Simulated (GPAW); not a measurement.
Runs of GPAW 26.7.0 on TeAs2. The structure is tetragonal, space group I4_1/amd (No. 141). Conventional cell: a = 7.113 Å, b = 7.113 Å, c = 5.881 Å, α = 90.00°, β = 90.00°, γ = 90.00°. Te (site symmetry -4m2) has 4 As at 2.83 Å as nearest neighbours. As (site symmetry 2/m) is surrounded by 2 Te at 2.83 Å and 4 As at 2.91 Å. The cell comes from a database or a generator and needn't be the stable form of this composition.

```tsv
task	level	potentials or basis	cell	k mesh	cutoff (eV)	maxiter	optimizer	fmax	max steps	convergence	gap on the mesh (eV)	pressure (GPa)	relaxed volume (Å³/atom)
relaxation of cell and atoms	PBEsol+D3	PAW data sets generated in the run's folder for this functional, pw	relaxed	4 × 4 × 4	600	150	BFGS	0.02 eV/Å	60	density=1e-05 forces=0.0001	none	0.0	22.58
relaxation of cell and atoms	PBEsol+D3(BJ)	PAW data sets generated in the run's folder for this functional, pw	relaxed	4 × 4 × 4	600	150	BFGS	0.02 eV/Å	60	density=1e-05 forces=0.0001	none	0.0	21.87
single point	PBEsol	PAW data sets generated in the run's folder for this functional, pw	as given	6 × 6 × 6	600	150	-	-	-	-	none	(a)	-
single point	PBE	GPAW PAW data sets (gpaw-data 1.2.1), pw	as given	5 × 5 × 5	450	120	-	-	-	default	none	-0.7	-
```

Alike in all rows: no spin polarisation; smearing fermi-dirac 0.05 eV.

Task: Estimate the missing entries.

Result: (a) -4.2.

Caveats: the real-space grid changes only in steps as the cell moves (some runs); pairwise dispersion overbinds metals, which lowers pressure and volume (some runs); the cutoff is short for stress and forces, so pressures can be off by a GPa or more (some runs).

A k mesh can miss the band edges, and the runs leave out spin-orbit coupling on As, Te.

A gap of «none» marks a metal or a gap under the smearing width.

Not every run made on this cell is shown here.

Wall-clock times with 6 atoms in the input: PBE single point, 35 s; PBEsol single point, 80 s; PBEsol+D3(BJ) cell relaxation, 3 min; PBEsol+D3 cell relaxation, 3.5 min. They ran on one thread of Arm Neoverse V1 or Intel Xeon Platinum 8488C (Sapphire Rapids). This isn't a like-for-like benchmark. The hosts were shared, so the times are rough.
